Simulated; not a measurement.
# B2W: one candidate structure, part 3 of 3

Aim: relax B2W from this start, structure listed in a database for this formula (P6_3/mmc, No. 194), and see where it ends.

DFT PBE, scalar-relativistic, plane waves, PAW. Earlier steps stand in the parts before.

### 4 Changed: xc lda, ecutwfc left out

Input file input.yaml:

```yaml
crystal:
  lattice:
    - [3.0151548991, 0.0, 0.0]
    - [-1.5075774496, 2.611200739, 0.0]
    - [0.0, 0.0, 13.9567111]
  atoms:
    - { symbol: B, position: [0.33333333, 0.66666667, 0.52328069] }
    - { symbol: B, position: [0.66666667, 0.33333333, 0.47671931] }
    - { symbol: B, position: [0.0, 0.0, 0.25] }
    - { symbol: B, position: [0.33333333, 0.66666667, 0.97671931] }
    - { symbol: B, position: [0.66666667, 0.33333333, 0.25] }
    - { symbol: B, position: [0.66666667, 0.33333333, 0.02328069] }
    - { symbol: B, position: [0.33333333, 0.66666667, 0.75] }
    - { symbol: B, position: [0.0, 0.0, 0.75] }
    - { symbol: W, position: [0.33333333, 0.66666667, 0.13557818] }
    - { symbol: W, position: [0.66666667, 0.33333333, 0.63557818] }
    - { symbol: W, position: [0.33333333, 0.66666667, 0.36442182] }
    - { symbol: W, position: [0.66666667, 0.33333333, 0.86442182] }
kpoints:
  mp_grid: { grid: [12, 12, 4] }
hamiltonian:
  xc: lda
scf:
  occupations: { method: gaussian, width: 0.1 }
output:
  forces: true
  eigenvalues: true
  stress: true
relax:
  adjacent_minimum: "off"
  f_tol: 0.01
  max_steps: 80
  cell: { stress_tol: 0.05 }
```

On the command line:

```bash
> dft run input.yaml --threads 1 --pin off --max-ram 2560MiB --backend cpu --events-out ev --progress --plain --runs-dir out
```

The log of the run:

```text
Warning: RAYON_NUM_THREADS=1 ignored (pool sized by the plan → 1); use --threads N
Engine: dft, x86_64-unknown-linux-gnu
Pseudopotentials: kind: paw
Pseudopotential: B, paw, valence charge 3, recommended cutoff 420 eV (normal), B.paw
Pseudopotential: W, paw, valence charge 14, recommended cutoff 420 eV (normal), W.paw
Functional definition: SPW92
  exchange = slater_x
  correlation = pw_c
Crystal: 12 atoms, lattice volume = 109.884 Å³
Basis set: ecut = 420 eV, 2111 PW (Γ)
Bands: 52, of which v1, the nominal top of the filled ones, is band 40 counted from 1 (39 counted from 0)
Symmetry: 24 space group operations
Space group: P63/mmc (ITA 194), of the structure as read, at distance tolerance 4.8e-5 Å
k-points: 57 of 576
Non-local potential: B, projectors of the file, l = 0: 2, l = 1: 2, l = 2: 1
Non-local potential: W, projectors of the file, l = 0: 3, l = 1: 2, l = 2: 2, l = 3: 1
PAW form: soft (Blöchl's): semilocal exchange-correlation on the pseudo side does not see the compensation charge
PAW frozen core: B, regenerated for the run's functional, and the local potential with it (the file was generated under x = pbe(κ = 0.804, μ = 0.2195149727645171), c = pbe(β = 0.06672455060314922))
PAW frozen core: W, regenerated for the run's functional, and the local potential with it (the file was generated under x = pbe(κ = 0.804, μ = 0.2195149727645171), c = pbe(β = 0.06672455060314922))
PAW one-centre angular grid: B, 110 points (default); XC on 64 Gauss nodes
PAW one-centre angular grid: W, 590 points (default); XC on 64 Gauss nodes
Initial density: superposition of atomic densities (neutral atoms: chi_scale 0, normalization atom), corrected by the library's trained network
Initial wavefunctions: pseudopotential atomic-orbital guess
Functional: x = slater, c = lda
SCF iter   1: F=—  HF=-41722.163900 eV  |F-HF|=—  |Δ(HF+E_count)|=         —  Δρ=1.14e-2  dr2=2.81e-1  ethr=1.77e-3  ⟨swp⟩=6.1  Hψ=12137  notcnv=0  defer=2
preconditioner: auto → Kerker (q_TF=auto, 2.588 Å⁻¹)  [metal: Δε(μ)=0.024 eV  Ē_g=8.592 eV  σ=0.100 eV  W_gap=0.13  n_scr=40 (ndim 8)  ℏωp=24.5 eV  f_vac=0.000  D(μ)=2.36/eV (n_scr^D=8)]
SCF iter   2: F=—  HF=-41722.121864 eV  |F-HF|=—  |Δ(HF+E_count)|=   4.20e-2  Δρ=6.64e-3  dr2=1.06e-1  ethr=3.51e-4  ⟨swp⟩=1.1  Hψ=3431  notcnv=0  defer=2
SCF iter   3: F=—  HF=-41722.097886 eV  |F-HF|=—  |Δ(HF+E_count)|=   2.40e-2  Δρ=7.57e-4  dr2=2.22e-3  ethr=1.32e-4  ⟨swp⟩=2.0  Hψ=4047  notcnv=0  defer=2
SCF iter   4: F=—  HF=-41722.097531 eV  |F-HF|=—  |Δ(HF+E_count)|=   3.55e-4  Δρ=1.54e-4  dr2=7.17e-5  ethr=2.77e-6  ⟨swp⟩=2.0  Hψ=3827  notcnv=0  defer=2
SCF iter   5: F=—  HF=-41722.097522 eV  |F-HF|=—  |Δ(HF+E_count)|=   9.07e-6  Δρ=3.62e-5  dr2=7.77e-6  ethr=8.96e-8  ⟨swp⟩=2.2  Hψ=3928  notcnv=0  defer=80
SCF iter   6: F=—  HF=-41722.097521 eV  |F-HF|=—  |Δ(HF+E_count)|=   1.25e-6  Δρ=1.11e-5  dr2=2.35e-7  ethr=9.71e-9  ⟨swp⟩=2.0  Hψ=3576  notcnv=0  defer=93
SCF iter   7: F=-41722.097521 eV  HF=-41722.097521 eV  |F-HF|=1.70e-9  |Δ(HF+E_count)|=   5.59e-8  Δρ=2.38e-6  dr2=6.61e-9  ethr=1.25e-10  ⟨swp⟩=11.0  Hψ=12667  notcnv=0
SCF 1 converged in 7 iterations: F = -41722.097521 eV  dr2 = 6.61e-9
relax step   1: F+E_penalty+E_count = -41722.09752105 eV  Δ(F+E_penalty+E_count) = +0.000e0 eV  max|allowed force component| = 2.635e-2 eV/Å  Δτ_max = 0.0000 Å  P = -9.496 GPa  Ω = 109.884 Å³  (7 SCF iters, dr2 threshold 1.00e-7 eV, accepted)
Crystal: 12 atoms, lattice volume = 106.257 Å³
Basis set: ecut = 420 eV, 2027 PW (Γ)
Initial density: handed on by an earlier stage of this run
Initial wavefunctions: those handed on with the density
iter 1 solved again at ethr=8.08e-5 eV; its pass at ethr=3.10e-3 eV (dr2=6.46e-2 eV) is discarded
SCF iter   1: F=—  HF=-41722.211840 eV  |F-HF|=—  |Δ(HF+E_count)|=         —  Δρ=6.01e-3  dr2=6.47e-2  ethr=8.08e-5  ⟨swp⟩=1.0  Hψ=13327  notcnv=0
preconditioner: auto → Kerker (q_TF=auto, 2.602 Å⁻¹)  [metal: Δε(μ)=0.052 eV  Ē_g=8.945 eV  σ=0.100 eV  W_gap=0.28  n_scr=40 (ndim 8)  ℏωp=25.0 eV  f_vac=0.000  D(μ)=2.21/eV (n_scr^D=8)]
SCF iter   2: F=—  HF=-41722.199771 eV  |F-HF|=—  |Δ(HF+E_count)|=   1.21e-2  Δρ=3.39e-3  dr2=2.08e-2  ethr=8.08e-5  ⟨swp⟩=1.0  Hψ=2964  notcnv=0
SCF iter   3: F=—  HF=-41722.193720 eV  |F-HF|=—  |Δ(HF+E_count)|=   6.05e-3  Δρ=4.14e-4  dr2=3.80e-4  ethr=2.61e-5  ⟨swp⟩=2.0  Hψ=4288  notcnv=0
SCF iter   4: F=—  HF=-41722.193632 eV  |F-HF|=—  |Δ(HF+E_count)|=   8.83e-5  Δρ=1.07e-4  dr2=3.46e-5  ethr=4.75e-7  ⟨swp⟩=2.0  Hψ=4338  notcnv=0
SCF iter   5: F=—  HF=-41722.193626 eV  |F-HF|=—  |Δ(HF+E_count)|=   5.70e-6  Δρ=2.09e-5  dr2=2.30e-6  ethr=4.32e-8  ⟨swp⟩=2.1  Hψ=3739  notcnv=0
SCF iter   6: F=-41722.193625 eV  HF=-41722.193625 eV  |F-HF|=2.00e-8  |Δ(HF+E_count)|=   3.74e-7  Δρ=4.18e-6  dr2=2.91e-8  ethr=1.50e-9  ⟨swp⟩=6.8  Hψ=11739  notcnv=0
SCF 2 converged in 6 iterations: F = -41722.193625 eV  dr2 = 2.91e-8
relax step   2: F+E_penalty+E_count = -41722.19362545 eV  Δ(F+E_penalty+E_count) = -9.610e-2 eV  max|allowed force component| = 1.479e-1 eV/Å  Δτ_max = 0.0068 Å  P = +1.675 GPa  Ω = 106.257 Å³  energy of the carried Pulay correction = +4.864e-3 eV  (6 SCF iters, dr2 threshold 1.20e-6 eV, accepted)
Crystal: 12 atoms, lattice volume = 106.782 Å³
iter 1 solved again at ethr=1.25e-6 eV; its pass at ethr=3.10e-3 eV (dr2=1.00e-3 eV) is discarded
SCF iter   1: F=—  HF=-41722.198437 eV  |F-HF|=—  |Δ(HF+E_count)|=         —  Δρ=8.95e-4  dr2=1.06e-3  ethr=1.25e-6  ⟨swp⟩=2.5  Hψ=12858  notcnv=0
preconditioner: auto → Kerker (q_TF=auto, 2.600 Å⁻¹)  [metal: Δε(μ)=0.078 eV  Ē_g=8.869 eV  σ=0.100 eV  W_gap=0.42  n_scr=40 (ndim 8)  ℏωp=24.9 eV  f_vac=0.000  D(μ)=2.31/eV (n_scr^D=8)]
SCF iter   2: F=—  HF=-41722.198235 eV  |F-HF|=—  |Δ(HF+E_count)|=   2.02e-4  Δρ=5.16e-4  dr2=3.89e-4  ethr=1.25e-6  ⟨swp⟩=1.0  Hψ=2964  notcnv=0
SCF iter   3: F=—  HF=-41722.198114 eV  |F-HF|=—  |Δ(HF+E_count)|=   1.21e-4  Δρ=6.81e-5  dr2=1.53e-5  ethr=4.86e-7  ⟨swp⟩=2.0  Hψ=3903  notcnv=0
iter 4 did not close the SCF: its close was put off for the readings that it lacked (scf_convergence_deferred on its scf_iter line)
SCF iter   4: F=-41722.198109 eV  HF=-41722.198110 eV  |F-HF|=8.68e-7  |Δ(HF+E_count)|=   4.04e-6  Δρ=2.32e-5  dr2=1.11e-6  ethr=1.91e-8  ⟨swp⟩=2.0  Hψ=3939  notcnv=0
iter 5 did not close the SCF: its close was put off for the readings that it lacked (scf_convergence_deferred on its scf_iter line)
SCF iter   5: F=-41722.198110 eV  HF=-41722.198110 eV  |F-HF|=4.92e-8  |Δ(HF+E_count)|=   2.11e-7  Δρ=4.78e-6  dr2=6.22e-8  ethr=1.38e-9  ⟨swp⟩=2.0  Hψ=3716  notcnv=0
SCF iter   6: F=-41722.198110 eV  HF=-41722.198110 eV  |F-HF|=1.32e-9  |Δ(HF+E_count)|=   1.28e-8  Δρ=9.16e-7  dr2=1.71e-9  ethr=7.78e-11  ⟨swp⟩=2.7  Hψ=8801  notcnv=0
SCF 3 converged in 6 iterations: F = -41722.198110 eV  dr2 = 1.71e-9
relax step   3: F+E_penalty+E_count = -41722.19810972 eV  Δ(F+E_penalty+E_count) = -4.484e-3 eV  max|allowed force component| = 6.712e-2 eV/Å  Δτ_max = 0.0050 Å  P = -0.169 GPa  Ω = 106.782 Å³  energy of the carried Pulay correction = +4.150e-3 eV  (6 SCF iters, dr2 threshold 1.20e-6 eV, accepted)
[... 12 lines left out ...]
relax step   4: F+E_penalty+E_count = -41722.19851667 eV  Δ(F+E_penalty+E_count) = -4.069e-4 eV  max|allowed force component| = 2.264e-2 eV/Å  Δτ_max = 0.0020 Å  P = -0.128 GPa  Ω = 106.778 Å³  energy of the carried Pulay correction = +4.155e-3 eV  (6 SCF iters, dr2 threshold 4.83e-7 eV, accepted)
[... 12 lines left out ...]
relax step   5: F+E_penalty+E_count = -41722.19863630 eV  Δ(F+E_penalty+E_count) = -1.196e-4 eV  max|allowed force component| = 3.878e-3 eV/Å  Δτ_max = 0.0012 Å  P = +0.010 GPa  Ω = 106.736 Å³  energy of the carried Pulay correction = +4.212e-3 eV  (6 SCF iters, dr2 threshold 5.04e-8 eV, accepted)
[... 16 lines left out ...]
relax step   6: F+E_penalty+E_count = -41722.19484173 eV  Δ(F+E_penalty+E_count) = +3.795e-3 eV  max|allowed force component| = 3.839e-3 eV/Å  Δτ_max = 0.0000 Å  P = -0.031 GPa  Ω = 106.736 Å³  stress off target by 5.91e-2 GPa  SCF on the basis re-selected at this cell (its energy is not comparable with the rows above)  (8 SCF iters)
[... 13 lines left out ...]
relax step   7: F+E_penalty+E_count = -41722.19485613 eV  Δ(F+E_penalty+E_count) = -1.440e-5 eV  max|allowed force component| = 3.232e-5 eV/Å  Δτ_max = 0.0001 Å  P = -0.000 GPa  Ω = 106.727 Å³  energy of the carried Pulay correction = +1.194e-5 eV  (6 SCF iters, dr2 threshold 8.72e-9 eV, accepted)
iter 1 solved again at ethr=4.24e-8 eV; its pass at ethr=3.10e-3 eV (dr2=3.39e-5 eV) is discarded
SCF iter   1: F=—  HF=-41722.194856 eV  |F-HF|=—  |Δ(HF+E_count)|=         —  Δρ=4.21e-7  dr2=1.61e-10  ethr=4.24e-8  ⟨swp⟩=3.9  Hψ=20710  notcnv=0
eigensolver tolerance schedule: the retry pair's looser diagonalisation over-reported the residual by 210814.07 of it (diagonalisation noise at an unbounded share of the residual, at the tolerance the schedule requests for it); recorded, not acted on — ethr = c·dr2/N_el stays at c = 1.0e-1
SCF iter   2: F=—  HF=-41722.194856 eV  |F-HF|=—  |Δ(HF+E_count)|=   4.44e-7  Δρ=1.66e-7  dr2=1.74e-11  ethr=1.00e-12  ⟨swp⟩=3.9  Hψ=8086  notcnv=0
iter 3 did not close the SCF: its close was put off for the readings that it lacked (scf_convergence_deferred on its scf_iter line)
SCF iter   3: F=-41722.194856 eV  HF=-41722.194856 eV  |F-HF|=7.28e-12  |Δ(HF+E_count)|=  2.91e-11  Δρ=1.15e-7  dr2=9.19e-12  ethr=1.00e-12  ⟨swp⟩=1.0  Hψ=2964  notcnv=0
iter 4 did not close the SCF: its close was put off for the readings that it lacked (scf_convergence_deferred on its scf_iter line)
SCF iter   4: F=-41722.194856 eV  HF=-41722.194856 eV  |F-HF|=7.28e-12  |Δ(HF+E_count)|=    0.00e0  Δρ=5.11e-8  dr2=2.27e-12  ethr=1.00e-12  ⟨swp⟩=1.0  Hψ=2964  notcnv=0
iter 5 did not close the SCF: its close was put off for the readings that it lacked (scf_convergence_deferred on its scf_iter line)
SCF iter   5: F=-41722.194856 eV  HF=-41722.194856 eV  |F-HF|=7.28e-12  |Δ(HF+E_count)|=  1.46e-11  Δρ=3.40e-8  dr2=1.10e-12  ethr=1.00e-12  ⟨swp⟩=1.0  Hψ=2964  notcnv=0
iter 6 did not close the SCF: its close was put off for the readings that it lacked (scf_convergence_deferred on its scf_iter line)
SCF iter   6: F=-41722.194856 eV  HF=-41722.194856 eV  |F-HF|=1.46e-11  |Δ(HF+E_count)|=  2.18e-11  Δρ=2.65e-8  dr2=6.16e-13  ethr=1.00e-12  ⟨swp⟩=1.0  Hψ=2964  notcnv=0
SCF iter   7: F=-41722.194856 eV  HF=-41722.194856 eV  |F-HF|=1.46e-11  |Δ(HF+E_count)|=  1.46e-11  Δρ=2.16e-8  dr2=4.22e-13  ethr=1.00e-12  ⟨swp⟩=1.9  Hψ=6717  notcnv=0
SCF 8 converged in 7 iterations: F = -41722.194856 eV  dr2 = 4.22e-13
relax step   8: F+E_penalty+E_count = -41722.19485613 eV  Δ(F+E_penalty+E_count) = +1.455e-11 eV  max|allowed force component| = 3.332e-5 eV/Å  Δτ_max = 0.0000 Å  P = -0.000 GPa  Ω = 106.727 Å³  stress off target by 4.62e-4 GPa  SCF on the basis re-selected at this cell (its energy is not comparable with the rows above)  (7 SCF iters)
basis re-selected at this cell: Δ(F+E_penalty+E_count) = +1.455e-11 eV, ΔP = -0.000 GPa vs the last step (what re-selecting the basis moved, of the pressure what is left beyond the Pulay correction that the steps carried, after the strain that the cell walked since its last selection, with what the two solves' SCF thresholds leave and, on support functions, any second-order correction that the steps lacked; it is no measure of the basis error at this ecutwfc). This SCF's stress stands 4.62e-4 GPa from its target on what of the cell is left free (relax.cell.stress_tol is 5.00e-2 GPa) and its largest allowed force component is 3.33e-5 eV/Å (relax.f_tol is 1.00e-2 eV/Å): within both
SCF converged after 7 iterations
Free energy (F): -41722.194856 eV
Harris-Foulkes:  -41722.194856 eV  (|F-HF|=1.46e-11)
Internal energy: -41722.183190 eV  (E = F + TS)
E sigma→0 (E₀):  -41722.189023 eV
Entropy (-TS):   -0.011666 eV (-0.972 meV/atom)
Fermi energy:    19.430299 eV
--- Per-component energies (eV) ---
  E_band       = -271.167829
  E_kinetic    = 2230.968679
  E_local      = -3111.603589  (includes V_loc(G=0)·N_el)
  E_nonlocal   = 118.383159
  E_hartree    = 1159.347974
  E_xc         = -1330.319827
  E_vxc        = -1278.601321  (∫ρ·V_xc dr)
  E_paw        = -33821.473549  (= ΣΔE_a)
  E_vpaw       = -549.010412  (= ΣTr[D̂ρ^β])
  E_aug_tail   = -0.000282  (compensation charges beyond the density's cutoff)
  E_ewald      = -6968.985042
  E_core_change = 1.499286  (= ΣΔE_core)
  E_smearing   = -0.011666  (= −TS)
  E_closure    = 0.000000  (closes the sum)
  Σ components = -41722.194856   (vs F -41722.194856, Δ=0.00e0)
--- Forces (eV/Å), atoms counted from 1 ---
  atom   1  B      0.00000000    -0.00000000     0.00000150
  atom   2  B     -0.00000000     0.00000000    -0.00000150
  atom   3  B      0.00000000     0.00000000     0.00000000
  atom   4  B      0.00000000    -0.00000000    -0.00000150
  atom   5  B      0.00000000    -0.00000000    -0.00000000
  atom   6  B     -0.00000000     0.00000000     0.00000150
  atom   7  B      0.00000000     0.00000000     0.00000000
  atom   8  B     -0.00000000    -0.00000000    -0.00000000
  atom   9  W     -0.00000000     0.00000000     0.00003332
  atom  10  W      0.00000000    -0.00000000     0.00003332
  atom  11  W     -0.00000000     0.00000000    -0.00003332
  atom  12  W      0.00000000    -0.00000000    -0.00003332
  max |Σ_I F_I| component: 6.71e-17 eV/Å
--- Stress (GPa, compression-positive) ---
        0.000067      -0.000000      -0.000000
       -0.000000       0.000067      -0.000000
       -0.000000      -0.000000      -0.000462
  P = ⅓ Tr σ = -0.0001 GPa (-0.001 kbar)
--- Band table (eV; the first three rows and the last of 57) ---
  k-point 0: bands = ["-55.1059", "-55.1058", "-55.1008", "-55.1007", "-19.6978", "-19.6800", "-19.5423", "-19.5238", "-19.1113", "-19.1113", "-19.1100", "-19.1100", "-19.0983", "-19.0983", "-19.0970", "-19.0970", "4.0104", "4.3307", "6.2600", "7.3332", "9.0812", "10.6001", "12.3295", "13.3170", "14.7774", "14.7774", "14.8242", "14.8242", "15.3900", "15.6566", "16.8077", "16.8077", "16.9481", "16.9481", "17.3791", "17.3791", "17.5528", "17.8802", "17.8802", "17.9167", "18.6782", "18.6782", "19.8154", "19.8154", "20.1740", "20.1740", "20.2576", "20.2576", "21.9377", "21.9377", "23.1318", "23.1318"]
  k-point 1: bands = ["-55.1059", "-55.1058", "-55.1008", "-55.1007", "-19.6954", "-19.6829", "-19.5393", "-19.5262", "-19.1111", "-19.1111", "-19.1103", "-19.1103", "-19.0981", "-19.0981", "-19.0972", "-19.0972", "4.0489", "4.2727", "6.3956", "7.1287", "9.3262", "10.3543", "12.5268", "13.2011", "14.7844", "14.7844", "14.8175", "14.8175", "15.4308", "15.6182", "16.8116", "16.8116", "16.9012", "16.9012", "17.4757", "17.4757", "17.6061", "17.8240", "17.8240", "17.8626", "18.7704", "18.7704", "19.4785", "19.4785", "20.3217", "20.3217", "20.3773", "20.3773", "22.0671", "22.0671", "22.9172", "22.9172"]
  k-point 2: bands = ["-55.1059", "-55.1059", "-55.1008", "-55.1008", "-19.6894", "-19.6894", "-19.5325", "-19.5325", "-19.1107", "-19.1107", "-19.1107", "-19.1107", "-19.0976", "-19.0976", "-19.0976", "-19.0976", "4.1515", "4.1515", "6.7342", "6.7342", "9.8399", "9.8399", "12.8976", "12.8976", "14.8010", "14.8010", "14.8010", "14.8010", "15.5255", "15.5255", "16.8386", "16.8386", "16.8386", "16.8386", "17.6649", "17.6649", "17.6649", "17.6649", "17.7338", "17.7338", "19.0553", "19.0553", "19.0553", "19.0553", "20.4270", "20.4270", "20.4270", "20.4270", "22.4559", "22.4559", "22.4559", "22.4559"]
  k-point 56: bands = ["-55.0582", "-55.0582", "-55.0533", "-55.0533", "-19.5640", "-19.5640", "-19.5550", "-19.5550", "-19.5521", "-19.5521", "-19.5428", "-19.5428", "-19.5312", "-19.5312", "-19.4150", "-19.4150", "8.5980", "8.5980", "8.6075", "8.6075", "9.7409", "9.7409", "11.1423", "11.1423", "11.7022", "11.7022", "12.4188", "12.4188", "14.1382", "14.1382", "14.2887", "14.2887", "14.9809", "14.9809", "15.6160", "15.6160", "16.8035", "16.8035", "19.3757", "19.3757", "20.7958", "20.7958", "20.8608", "20.8608", "22.1528", "22.1528", "22.7683", "22.7683", "24.4217", "24.4217", "25.1396", "25.1396"]
--- Relaxed structure (6 steps of the walk, 6 accepted, 2 SCFs on fresh bases) ---
  F+E_penalty+E_count = -41722.19485613 eV   max|allowed force component| = 3.332e-5 eV/Å   (the final SCF, on the basis selected at the relaxed cell)
  cell:  # Å, volume = 106.7273 Å³
    - [2.9806510967089057, 2.853714843151401e-11, 9.503298982610002e-35]
    - [-1.4903255483791669, 2.581319569553591, 4.9811423293703854e-36]
    - [4.457395774878576e-34, 2.8059671763170054e-34, 13.871478210908215]
  atoms:
    - { symbol: B, position: [0.3333333333333333, 0.6666666666666666, 0.5231865264121792] }
    - { symbol: B, position: [0.6666666666666667, 0.3333333333333333, 0.4768134735878207] }
    - { symbol: B, position: [2.437007754785844e-33, 3.2114803892080266e-34, 0.24999999999999997] }
    - { symbol: B, position: [0.3333333333333333, 0.6666666666666666, 0.9768134735878209] }
    - { symbol: B, position: [0.6666666666666667, 0.3333333333333333, 0.24999999999999997] }
    - { symbol: B, position: [0.6666666666666667, 0.3333333333333333, 0.02318652641217916] }
    - { symbol: B, position: [0.3333333333333333, 0.6666666666666666, 0.7499999999999999] }
    - { symbol: B, position: [-1.694016337662019e-33, 2.3509880365033017e-34, 0.7499999999999999] }
    - { symbol: W, position: [0.3333333333333333, 0.6666666666666666, 0.135388439874936] }
    - { symbol: W, position: [0.6666666666666667, 0.3333333333333333, 0.6353884398749359] }
    - { symbol: W, position: [0.3333333333333333, 0.6666666666666666, 0.36461156012506396] }
    - { symbol: W, position: [0.6666666666666667, 0.3333333333333333, 0.864611560125064] }
```

It took 2.5 min on 1 thread of Intel Xeon Platinum 8375C at 2.90GHz (Ice Lake), shared host; peak memory 0.58 GiB.

```
    run     ending   energy change  pressure (GPa)  gap (eV)  force (eV/Å)  cycles     time
 step 3  converged               -             0.0      0.00          0.00       -     95 s
variant  converged  not comparable             0.0      0.00          0.00       -  2.5 min
```

A change of functional puts the total energy on another scale; the final volume goes from 110.84 to 106.73 Å³.

### 5 Results

This closing draws on all 3 parts. Changes of volume or cell count from the first structure of part 1.

Formation energies count from the elements, computed with the same settings in runs not shown here.

```
                          quantity                                                                        value
                              cell  a = 3.018 Å, b = 3.018 Å, c = 14.052 Å, α = 90.00°, β = 90.00°, γ = 120.00°
                       space group                                                           P6_3/mmc (No. 194)
                            volume                                                                 9.24 Å³/atom
                   gap on the mesh                                                                 none (metal)
formation energy from the elements                                                               -0.338 eV/atom
```

What this shows: The space group stayed P6_3/mmc, and from the first guess the volume went from 9.16 to 9.24 Å³/atom. With -0.34 eV/atom it lies under the elements, which doesn't yet make it stable against other compounds of them. The runs treat W without spin-orbit coupling.
